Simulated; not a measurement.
# NaScSe2: LAPW beside PAW

The same cell of NaScSe2 is computed with LAPW, all electrons, PAW on the default files and all-electron PAW on datasets made for the crystal, to set the results side by side.

Method: DFT PBE, scalar-relativistic.

## Step 1: Starting point

The structure is trigonal, space group R-3m (No. 166). The conventional cell has a = 3.919 Å, b = 3.919 Å, c = 20.708 Å, α = 90.00°, β = 90.00°, γ = 120.00°. Around Na (site symmetry -3m) lie 6 Se at 2.98 Å. Around Sc (site symmetry -3m) lie 6 Se at 2.72 Å. Around Se (site symmetry 3m) lie 3 Sc at 2.72 Å and 3 Na at 2.98 Å.

Coordinates:

```xyz
4
Lattice="1.9595 1.1313 6.9027 -1.9595 1.1313 6.9027 0.0000 -2.2627 6.9027" Properties=species:S:1:pos:R:3 pbc="T T T"
Na    0.0000    0.0000    0.0000
Sc    0.0000    0.0000   10.3540
Se    0.0000    0.0000    4.9612
Se    0.0000    0.0000   15.7468
```

The cell is a deposited one (Crystallography Open Database entry 7062019); the temperature and pressure of the measurement aren't taken into account, and nothing was relaxed.

Atoms are numbered in the order of the input: Na1, Sc2, Se3, Se4.

## Step 2: LAPW, all electrons

Contents of input.yaml:

```yaml
crystal:
  lattice:
    - [1.9595499654, 1.1313467, 6.90267]
    - [-1.9595499654, 1.1313467, 6.90267]
    - [0.0, -2.2626934, 6.90267]
  atoms:
    - { symbol: Na, position: [0.0, 0.0, 0.0] }
    - { symbol: Sc, position: [0.5, 0.5, 0.5] }
    - { symbol: Se, position: [0.23958, 0.23958, 0.23958] }
    - { symbol: Se, position: [0.76042, 0.76042, 0.76042] }
kpoints:
  mp_grid: { grid: [9, 9, 9] }
  band_path:
    path:
      - [0.0, 0.0, 0.0]
      - [0.5, 0.5, 0.5]
      - [0.8154245556, 0.1845754444, 0.5]
      - [0.5, -0.1845754444, 0.1845754444]
      - [0.5, 0.0, 0.0]
      - [0.0, 0.0, 0.0]
      - [0.3422877222, -0.3422877222, 0.0]
      - [0.6577122778, 0.0, 0.3422877222]
      - [0.5, 0.0, 0.5]
    npoints: 8
scf:
  occupations: { method: fermi_dirac, width: 0.02 }
hamiltonian:
  xc: pbe
  pseudopotentials: { kind: all_electron, lapw: { basis_error: 0.0005 } }
output:
  forces: true
  stress: true
  eigenvalues: true
  populations: true
  dos: { projected: true, de: 0.2, e_range: [-14, 8] }
```

The log of the run:

```text
Na: projections on atomic orbitals take those of the free atom 1s2 2s2 2p6 3s1, of charge +0.00 (hamiltonian.pseudopotentials.projection_atoms)
Sc: projections on atomic orbitals take those of the free atom 1s2 2s2 2p6 3s2 3p6 3d1 4s2, of charge +0.00 (hamiltonian.pseudopotentials.projection_atoms)
Se: projections on atomic orbitals take those of the free atom 1s2 2s2 2p6 3s2 3p6 3d10 4s2 4p4, of charge +0.00 (hamiltonian.pseudopotentials.projection_atoms)
LAPW: plane waves up to 8.101 Å⁻¹, error target 5.0e-4 eV per atom; small_component_spin mean_spin; Na in spheres of 1.375 Å, 9 of its electrons in bands, Dirac shells []; Sc in spheres of 1.375 Å, 11 of its electrons in bands, Dirac shells []; Se in spheres of 1.346 Å, 24 of its electrons in bands, Dirac shells []
Engine: dft
Pseudopotentials: kind: all_electron
Pseudopotential: Na, LAPW, valence charge 9, Koelling and Harmon's equation, gaussian nucleus
Pseudopotential: Sc, LAPW, valence charge 11, Koelling and Harmon's equation, gaussian nucleus
Pseudopotential: Se, LAPW, valence charge 24, Koelling and Harmon's equation, gaussian nucleus
Functional definition: PBE
  parameter kappa = 0.804
  parameter beta = 0.06672455060314922
  exchange = pbe_x(kappa = kappa, mu = beta*pi^2/3)
  correlation = pbe_c(beta = beta)
Crystal: 4 atoms, lattice volume = 91.816 Å³
Basis set: ecut = 250.00616075413546 eV, 815 PW (Γ), FFT grids on a1−a3, a2−a3, a3, exchange–correlation at level 2
Bands: 41, of which v1, the nominal top of the filled ones, is band 34 counted from 1 (33 counted from 0)
Symmetry: 12 space group operations
Space group: R-3m (ITA 166), of the structure as read, at distance tolerance 4.5e-5 Å
k-points: 85 of 729
Non-local potential: Na, projectors of the file, none
Non-local potential: Sc, projectors of the file, none
Non-local potential: Se, projectors of the file, none
Initial density: superposition of atomic densities (chi_scale 0.1, normalization cell, long waves kept (reshape's long-wave potential 0.11 eV rms))
Initial wavefunctions: plane waves of lowest kinetic energy (no species holds an atomic orbital)
Functional: x = pbe(κ = 0.804, μ = 0.2195149727645171), c = pbe(β = 0.06672455060314922)
iter 1 solved again at ethr=2.42e-3 eV; its pass at ethr=1.00e-1 eV (dr2=1.65e0 eV) is discarded
SCF iter   1: F=—  HF=-157473.892016 eV  |F-HF|=—  |Δ(HF+E_count)|=         —  Δρ=3.04e-2  dr2=1.65e0  ethr=2.42e-3  ⟨swp⟩=2.0  Hψ=22984  notcnv=0
preconditioner: auto → Resta (q_TF=auto, 2.595 Å⁻¹)  ε∞=3.9  [insulator: Δε(μ)=2.126 eV  Ē_g=9.060 eV  σ=0.020 eV  W_gap=1.00  n_scr=28 (ndim 8)  ℏωp=15.5 eV  f_vac=0.026  D(μ)=0.00/eV (n_scr^D=0)  ε∞_Penn≈3.9]
SCF iter   2: F=—  HF=-157473.380768 eV  |F-HF|=—  |Δ(HF+E_count)|=   5.11e-1  Δρ=1.24e-2  dr2=4.71e-1  ethr=2.42e-3  ⟨swp⟩=3.0  Hψ=11401  notcnv=0
SCF iter   3: F=—  HF=-157473.334659 eV  |F-HF|=—  |Δ(HF+E_count)|=   4.61e-2  Δρ=1.02e-2  dr2=1.97e-1  ethr=6.92e-4  ⟨swp⟩=3.0  Hψ=11220  notcnv=0
iter 4 solved again at ethr=1.56e-5 eV; its pass at ethr=2.90e-4 eV (dr2=1.06e-2 eV) is discarded
SCF iter   4: F=—  HF=-157473.312145 eV  |F-HF|=—  |Δ(HF+E_count)|=         —  Δρ=2.36e-3  dr2=1.06e-2  ethr=1.56e-5  ⟨swp⟩=2.0  Hψ=18107  notcnv=0
the basis was enlarged: its passes take 743.0 KiB over the memory plan, 1 of 1 planned eigensolver slots
SCF iter   5: F=—  HF=-157473.316616 eV  |F-HF|=—  |Δ(HF+E_count)|=   4.47e-3  Δρ=6.18e-4  dr2=8.69e-4  ethr=1.56e-5  ⟨swp⟩=3.0  Hψ=11284  notcnv=0
SCF iter   6: F=—  HF=-157473.316528 eV  |F-HF|=—  |Δ(HF+E_count)|=   8.74e-5  Δρ=2.21e-4  dr2=7.17e-5  ethr=1.28e-6  ⟨swp⟩=2.2  Hψ=10491  notcnv=0
SCF iter   7: F=—  HF=-157473.316540 eV  |F-HF|=—  |Δ(HF+E_count)|=   1.16e-5  Δρ=8.50e-5  dr2=2.02e-5  ethr=1.05e-7  ⟨swp⟩=3.0  Hψ=10802  notcnv=0
SCF iter   8: F=—  HF=-157473.316543 eV  |F-HF|=—  |Δ(HF+E_count)|=   3.68e-6  Δρ=3.30e-5  dr2=2.00e-6  ethr=2.96e-8  ⟨swp⟩=3.0  Hψ=10754  notcnv=0
SCF iter   9: F=—  HF=-157473.316544 eV  |F-HF|=—  |Δ(HF+E_count)|=   1.60e-7  Δρ=9.17e-6  dr2=1.26e-7  ethr=2.94e-9  ⟨swp⟩=3.0  Hψ=10820  notcnv=0
SCF iter  10: F=-157473.316544 eV  HF=-157473.316544 eV  |F-HF|=8.64e-9  |Δ(HF+E_count)|=   5.15e-9  Δρ=3.25e-6  dr2=1.42e-8  ethr=1.86e-10  ⟨swp⟩=3.0  Hψ=10758  notcnv=0
SCF 1 converged in 10 iterations: F = -157473.316544 eV  dr2 = 1.42e-8
NSCF: frozen V_eff on 65 k-points
SCF converged after 10 iterations
Free energy (F): -157473.316544 eV
Harris-Foulkes:  -157473.316544 eV  (|F-HF|=8.64e-9)
Internal energy: -157473.316544 eV  (E = F + TS)
E sigma→0 (E₀):  -157473.316544 eV
Fermi energy:    8.216013 eV
--- Per-component energies (eV) ---
  E_band       = -3576.133382
  E_kinetic    = 160792.517689
  E_xc         = -6249.091092
  E_electrostatic = -312016.743140  (all electrons and nuclei)
  E_smearing   = -0.000000  (= −TS)
  E_closure    = 0.000000  (closes the sum)
  E_atoms      = -157454.108176  (free atoms, spherical and without spin; not in F)
  Σ components = -157473.316544   (vs F -157473.316544, Δ=0.00e0)
  Basis errors (estimates in eV, not in F): energy 1.6e-4 per atom: plane waves 1.3e-4 (7.1e-5 summed), levels above the bands 3.7e-124, relativity 5.2e-8, radial functions 2.9e-5, core shells 6.3e-7; eigenvalues (radial functions only) 9.9e-7; not estimated: angular momenta, meshes, grids; target (lapw.basis_error) 5.0e-4; muffin-tin radii Na 1.375 Å, Sc 1.375 Å, Se 1.346 Å
--- Forces (eV/Å), atoms counted from 1 ---
  atom   1  Na    -0.00000000     0.00000000     0.00000000
  atom   2  Sc     0.00000000     0.00000000     0.00000000
  atom   3  Se    -0.00000000     0.00000000     0.06141461
  atom   4  Se     0.00000000    -0.00000000    -0.06141461
  max |Σ_I F_I| component: 6.94e-30 eV/Å
--- Stress (GPa, compression-positive) ---
        0.992947       0.000000      -0.000000
        0.000000       0.992947       0.000000
       -0.000000       0.000000       1.048035
  P = ⅓ Tr σ = 1.0113 GPa (10.113 kbar)
--- Band table (eV; the first three rows and the last of 85) ---
  k-point 0: bands = ["-199.1259", "-199.1259", "-138.5930", "-138.5930", "-138.5930", "-138.5930", "-138.5927", "-138.5927", "-43.7259", "-41.9612", "-38.8163", "-38.8163", "-38.8162", "-38.8162", "-38.8104", "-38.8104", "-38.8103", "-38.8102", "-38.8101", "-38.8101", "-20.5763", "-20.5352", "-20.5352", "-15.6443", "-15.6443", "-15.6443", "-5.0327", "-4.1688", "3.5284", "5.8387", "5.8387", "7.1377", "7.5775", "7.5775", "9.5121", "9.5121", "9.7323", "11.0275", "11.5373", "11.5373", "12.3815"]
  k-point 1: bands = ["-199.1259", "-199.1259", "-138.5930", "-138.5930", "-138.5930", "-138.5930", "-138.5927", "-138.5927", "-43.7259", "-41.9608", "-38.8163", "-38.8162", "-38.8161", "-38.8161", "-38.8104", "-38.8104", "-38.8103", "-38.8102", "-38.8101", "-38.8101", "-20.5747", "-20.5425", "-20.5368", "-15.6466", "-15.6448", "-15.6437", "-4.9470", "-4.1524", "3.6677", "5.5243", "5.8541", "6.8330", "7.2193", "7.3391", "9.5235", "9.7425", "9.8389", "11.0439", "11.4552", "11.7019", "13.1756"]
  k-point 2: bands = ["-199.1259", "-199.1259", "-138.5930", "-138.5930", "-138.5930", "-138.5930", "-138.5927", "-138.5927", "-43.7257", "-41.9599", "-38.8163", "-38.8162", "-38.8161", "-38.8158", "-38.8104", "-38.8103", "-38.8102", "-38.8101", "-38.8100", "-38.8100", "-20.5707", "-20.5609", "-20.5408", "-15.6525", "-15.6461", "-15.6422", "-4.7172", "-4.1104", "4.0429", "4.9888", "5.6044", "5.8829", "6.9090", "7.0200", "9.3800", "10.1010", "10.1169", "10.8769", "11.3721", "12.8223", "13.6611"]
  k-point 84: bands = ["-199.1259", "-199.1259", "-138.5930", "-138.5930", "-138.5930", "-138.5930", "-138.5927", "-138.5927", "-43.7259", "-41.9608", "-38.8163", "-38.8162", "-38.8161", "-38.8161", "-38.8104", "-38.8104", "-38.8103", "-38.8102", "-38.8101", "-38.8101", "-20.5747", "-20.5425", "-20.5368", "-15.6466", "-15.6448", "-15.6438", "-4.8373", "-4.2985", "4.4481", "5.0897", "5.8958", "6.2860", "6.8187", "7.2520", "9.4967", "9.7366", "10.1340", "11.0111", "11.5623", "13.3515", "13.6290"]
--- Löwdin populations: 4 sites ---
  site symbol       q [e]
     0     Na     10.3407
     1     Sc     20.1514
     2     Se     34.6976
     3     Se     34.6976
  spilling = 0.001128 (of n_electrons = 100.000000)
```

It took 84 s on 1 thread, shared host.

Read from it: pressure 1.01 GPa; gap 1.27 eV, indirect from Γ to F; largest force 0.061 eV/Å.

At the corners of the path (eV, zero at the valence-band top):

| point | band 31 | band 32 | band 33 | band 34 | band 35 | band 36 | band 37 |
| --- | --- | --- | --- | --- | --- | --- | --- |
| Γ | -1.74 | -0.44 | 0.00 | 0.00 | 1.93 | 1.93 | 2.15 |
| T | -1.70 | -1.70 | -0.10 | -0.10 | 1.94 | 1.94 | 2.32 |
| H2 | -2.87 | -2.19 | -1.71 | -1.58 | 2.23 | 2.60 | 2.76 |
| H0 | -2.87 | -2.19 | -1.71 | -1.58 | 2.23 | 2.60 | 2.76 |
| L | -2.22 | -1.79 | -1.72 | -1.17 | 1.55 | 2.77 | 2.90 |
| Γ | -1.74 | -0.44 | 0.00 | 0.00 | 1.93 | 1.93 | 2.15 |
| S0 | -3.04 | -2.17 | -1.72 | -1.61 | 2.25 | 2.66 | 2.72 |
| S2 | -3.04 | -2.17 | -1.72 | -1.61 | 2.25 | 2.66 | 2.72 |
| F | -1.67 | -1.65 | -1.48 | -1.27 | 1.27 | 2.77 | 2.91 |

States per cell in windows of 1 eV (zero at the valence-band top; grid of 0.20 eV, so sharp peaks spill over the borders):

| from | to | total | Se 4p | Sc 3d |
| --- | --- | --- | --- | --- |
| -10 | -9 | 0.00 | 0.00 | 0.00 |
| -9 | -8 | 0.00 | 0.00 | 0.00 |
| -8 | -7 | 0.00 | 0.00 | 0.00 |
| -7 | -6 | 0.00 | 0.00 | 0.00 |
| -6 | -5 | 0.00 | 0.00 | 0.00 |
| -5 | -4 | 0.00 | 0.00 | 0.00 |
| -4 | -3 | 3.13 | 2.44 | 0.29 |
| -3 | -2 | 2.25 | 1.78 | 0.32 |
| -2 | -1 | 5.16 | 4.20 | 0.80 |
| -1 | 0 | 1.45 | 1.32 | 0.10 |
| 0 | 1 | 0.00 | 0.00 | 0.00 |
| 1 | 2 | 1.22 | 0.09 | 1.04 |
| 2 | 3 | 4.78 | 0.34 | 4.21 |
| 3 | 4 | 3.06 | 0.58 | 1.98 |
| 4 | 5 | 1.21 | 0.24 | 0.63 |
| 5 | 6 | 2.07 | 0.20 | 0.12 |

## Step 3: PAW on the default files

Edit input.yaml of step 2 so:

```diff
@@ -28,3 +28,3 @@
   xc: pbe
-  pseudopotentials: { kind: all_electron, lapw: { basis_error: 0.0005 } }
+  pseudopotentials: { kind: paw }
 output:
@@ -33,3 +33,5 @@
   eigenvalues: true
+  efg: { contact_densities: true }
   populations: true
+  bader: true
   dos: { projected: true, de: 0.2, e_range: [-14, 8] }
```

The log of the run:

```text
basis.fft_grid_basis auto: the FFT boxes are laid along the combinations [[1, 0, -1], [0, 1, -1], [0, 0, 1]] of the cell's own vectors, 3.919, 3.919 and 7.264 Å long. The dense box has 27×27×50 points. Along the cell's own vectors, as sized, it would have 50×50×50, 3.43 times as many. Of the 12 symmetry operations that the crystal satisfies within crystal.symmetry.tolerance (time reversal apart; of a slab, those that keep its plane) the dense box along the cell's own vectors carries 12, and the one as laid loses 8 of those. basis.fft_grid_basis: typed keeps the cell's own vectors: state it where this run's energies or levels are differenced outside the engine with another run's, or held beside a run that keeps those vectors.
[... 1 set-up line as earlier in the session ...]
Pseudopotentials: kind: paw
Pseudopotential: Na, paw, valence charge 9, recommended cutoff 420 eV (normal)
Pseudopotential: Sc, paw, valence charge 11, recommended cutoff 420 eV (normal)
Pseudopotential: Se, paw, valence charge 16, recommended cutoff 420 eV (normal)
[... 5 set-up lines as earlier in the session ...]
Crystal: 4 atoms, lattice volume = 91.816 Å³
Basis set: ecut = 420 eV, 1799 PW (Γ), FFT grids on a1−a3, a2−a3, a3, exchange–correlation on 54×54×100 points (8 copies of the dense FFT grid, shifted against one another)
Bands: 32, of which v1, the nominal top of the filled ones, is band 26 counted from 1 (25 counted from 0)
[... 2 set-up lines as earlier in the session ...]
k-points: 85 of 729
Non-local potential: Na, projectors of the file, l = 0: 3, l = 1: 2, l = 2: 1
Non-local potential: Sc, projectors of the file, l = 0: 3, l = 1: 2, l = 2: 3, l = 3: 1
Non-local potential: Se, projectors of the file, l = 0: 2, l = 1: 2, l = 2: 3, l = 3: 1
PAW form: soft (Blöchl's): semilocal exchange-correlation on the pseudo side does not see the compensation charge
PAW one-centre angular grid: Na, 110 points (default); XC on 64 Gauss nodes
PAW one-centre angular grid: Sc, 590 points (default); XC on 64 Gauss nodes
PAW one-centre angular grid: Se, 590 points (default); XC on 64 Gauss nodes
Initial density: superposition of atomic densities (neutral atoms: chi_scale 0, normalization atom), corrected by the library's trained network
Initial wavefunctions: pseudopotential atomic-orbital guess
[... 1 set-up line as earlier in the session ...]
SCF iter   1: F=—  HF=-14566.740972 eV  |F-HF|=—  |Δ(HF+E_count)|=         —  Δρ=6.66e-4  dr2=3.58e-4  ethr=1.77e-3  ⟨swp⟩=6.1  Hψ=9676  notcnv=0
preconditioner: auto → Resta (q_TF=auto, 2.482 Å⁻¹)  ε∞=4.9  [insulator: Δε(μ)=1.281 eV  Ē_g=7.889 eV  σ=0.020 eV  W_gap=1.00  n_scr=28 (ndim 8)  ℏωp=15.5 eV  f_vac=0.050  D(μ)=0.00/eV (n_scr^D=0)  ε∞_Penn≈4.9]
SCF iter   2: F=—  HF=-14566.741444 eV  |F-HF|=—  |Δ(HF+E_count)|=   4.72e-4  Δρ=3.62e-4  dr2=9.91e-5  ethr=6.88e-7  ⟨swp⟩=2.1  Hψ=5737  notcnv=0  defer=39
SCF iter   3: F=—  HF=-14566.741523 eV  |F-HF|=—  |Δ(HF+E_count)|=   7.89e-5  Δρ=1.37e-4  dr2=1.51e-5  ethr=1.90e-7  ⟨swp⟩=2.0  Hψ=4668  notcnv=0  defer=39
SCF iter   4: F=—  HF=-14566.741523 eV  |F-HF|=—  |Δ(HF+E_count)|=   3.66e-7  Δρ=6.24e-5  dr2=2.78e-6  ethr=2.90e-8  ⟨swp⟩=2.0  Hψ=4668  notcnv=0  defer=39
SCF iter   5: F=—  HF=-14566.741525 eV  |F-HF|=—  |Δ(HF+E_count)|=   2.91e-6  Δρ=1.98e-5  dr2=4.06e-7  ethr=5.36e-9  ⟨swp⟩=2.0  Hψ=4668  notcnv=0  defer=39
SCF iter   6: F=-14566.741526 eV  HF=-14566.741526 eV  |F-HF|=7.51e-9  |Δ(HF+E_count)|=   1.92e-7  Δρ=7.06e-6  dr2=7.39e-8  ethr=1.92e-10  ⟨swp⟩=7.0  Hψ=11488  notcnv=0
SCF 1 converged in 6 iterations: F = -14566.741526 eV  dr2 = 7.39e-8
NSCF: frozen V_eff on 65 k-points
SCF converged after 6 iterations
Free energy (F): -14566.741526 eV
Harris-Foulkes:  -14566.741526 eV  (|F-HF|=7.51e-9)
Internal energy: -14566.741526 eV  (E = F + TS)
E sigma→0 (E₀):  -14566.741526 eV
Fermi energy:    7.879840 eV
--- Per-component energies (eV) ---
  E_band       = -1133.839906
  E_kinetic    = 622.363555
  E_local      = -7067.349835  (includes V_loc(G=0)·N_el)
  E_nonlocal   = -997.735536
  E_hartree    = 3201.560072
  E_xc         = -355.075850
  E_vxc        = -380.032297  (∫ρ·V_xc dr)
  E_paw        = -5039.109949  (= ΣΔE_a)
  E_vpaw       = 285.797515  (= ΣTr[D̂ρ^β])
  E_aug_tail   = -0.001223  (compensation charges beyond the density's cutoff)
  E_ewald      = -4931.392759
  E_smearing   = -0.000000  (= −TS)
  E_closure    = -0.000000  (closes the sum)
  Σ components = -14566.741526   (vs F -14566.741526, Δ=0.00e0)
--- Forces (eV/Å), atoms counted from 1 ---
  atom   1  Na    -0.00000000     0.00000000     0.00000000
  atom   2  Sc     0.00000000     0.00000000     0.00000000
  atom   3  Se     0.00000000    -0.00000000     0.06239605
  atom   4  Se    -0.00000000     0.00000000    -0.06239605
  max |Σ_I F_I| component: 2.89e-19 eV/Å
--- Stress (GPa, compression-positive) ---
        0.983819       0.000000      -0.000000
        0.000000       0.983819       0.000000
       -0.000000       0.000000       1.035508
  P = ⅓ Tr σ = 1.0010 GPa (10.010 kbar)
--- PAW observables at the nuclei: V_zz in 10²¹ V/m², potentials from the cell's mean, atoms counted from 1 ---
  atom   1  Na V_zz =    -0.255191   η = 0.0000   by run symmetry: allowed
            electrostatic potential = -979.163091 V   contact ρ = 5904.558780 e/Å³
  atom   2  Sc V_zz =    -0.047482   η = 0.0000   by run symmetry: allowed
            electrostatic potential = -2366.143012 V   contact ρ = 48556.660871 e/Å³
  atom   3  Se V_zz =    -0.148824   η = 0.0000   by run symmetry: allowed
            electrostatic potential = -4709.594330 V   contact ρ = 262871.724825 e/Å³
  atom   4  Se V_zz =    -0.148824   η = 0.0000   by run symmetry: allowed
            electrostatic potential = -4709.594330 V   contact ρ = 262871.724825 e/Å³
--- Band table (eV; the first three rows and the last of 85) ---
  k-point 0: bands = ["-44.0584", "-42.2963", "-39.1462", "-39.1462", "-39.1462", "-39.1462", "-39.1403", "-39.1403", "-39.1402", "-39.1402", "-39.1400", "-39.1400", "-20.9123", "-20.8713", "-20.8713", "-15.9760", "-15.9760", "-15.9756", "-5.3695", "-4.5053", "3.1918", "5.5022", "5.5022", "6.8013", "7.2412", "7.2412", "9.1756", "9.1756", "9.3958", "10.6906", "11.2008", "11.2008"]
  k-point 1: bands = ["-44.0584", "-42.2959", "-39.1462", "-39.1462", "-39.1461", "-39.1461", "-39.1403", "-39.1403", "-39.1402", "-39.1401", "-39.1400", "-39.1400", "-20.9106", "-20.8786", "-20.8729", "-15.9783", "-15.9765", "-15.9751", "-5.2838", "-4.4889", "3.3311", "5.1877", "5.5176", "6.4967", "6.8830", "7.0028", "9.1870", "9.4059", "9.5024", "10.7072", "11.1186", "11.3650"]
  k-point 2: bands = ["-44.0582", "-42.2949", "-39.1462", "-39.1462", "-39.1460", "-39.1458", "-39.1404", "-39.1402", "-39.1402", "-39.1401", "-39.1400", "-39.1399", "-20.9066", "-20.8969", "-20.8769", "-15.9842", "-15.9779", "-15.9736", "-5.0539", "-4.4468", "3.7062", "4.6521", "5.2680", "5.5463", "6.5726", "6.6836", "9.0437", "9.7643", "9.7803", "10.5400", "11.0354", "12.4852"]
  k-point 84: bands = ["-44.0584", "-42.2959", "-39.1462", "-39.1462", "-39.1461", "-39.1461", "-39.1403", "-39.1403", "-39.1402", "-39.1401", "-39.1400", "-39.1400", "-20.9106", "-20.8786", "-20.8729", "-15.9783", "-15.9765", "-15.9752", "-5.1741", "-4.6350", "4.1116", "4.7532", "5.5592", "5.9495", "6.4824", "6.9157", "9.1602", "9.4000", "9.7975", "10.6744", "11.2256", "13.0153"]
--- Löwdin populations: 4 sites ---
  site symbol       q [e]
     0     Na      8.3371
     1     Sc     10.1498
     2     Se     16.6990
     3     Se     16.6990
  spilling = 0.002214 (of n_electrons = 52.000000)
--- Bader charges: 4 sites ---
  site symbol  charge [e]  shift [e]
     0     Na      0.8395     0.0001
     1     Sc      1.7305     0.0002
     2     Se     -1.2850     0.0001
     3     Se     -1.2850     0.0001
  estimated error of the sums over rays = 5.4e-4 e
```

Run time: 43 s. Hardware: 1 thread, shared host.

Result: pressure 1.00 GPa; gap 1.27 eV, indirect from Γ to F; largest force 0.062 eV/Å; Vzz Na1 -0.26 (η = 0.00), Sc2 -0.05 (η = 0.00), Se3 -0.15 (η = 0.00) (10²¹ V/m²).

| atom | Bader charge (e) | basin volume (Å³) |
| --- | --- | --- |
| Na1 | +0.84 | 9.67 |
| Sc2 | +1.73 | 11.07 |
| Se3 | -1.29 | 35.54 |

(Part 1 of 2 ends here.)
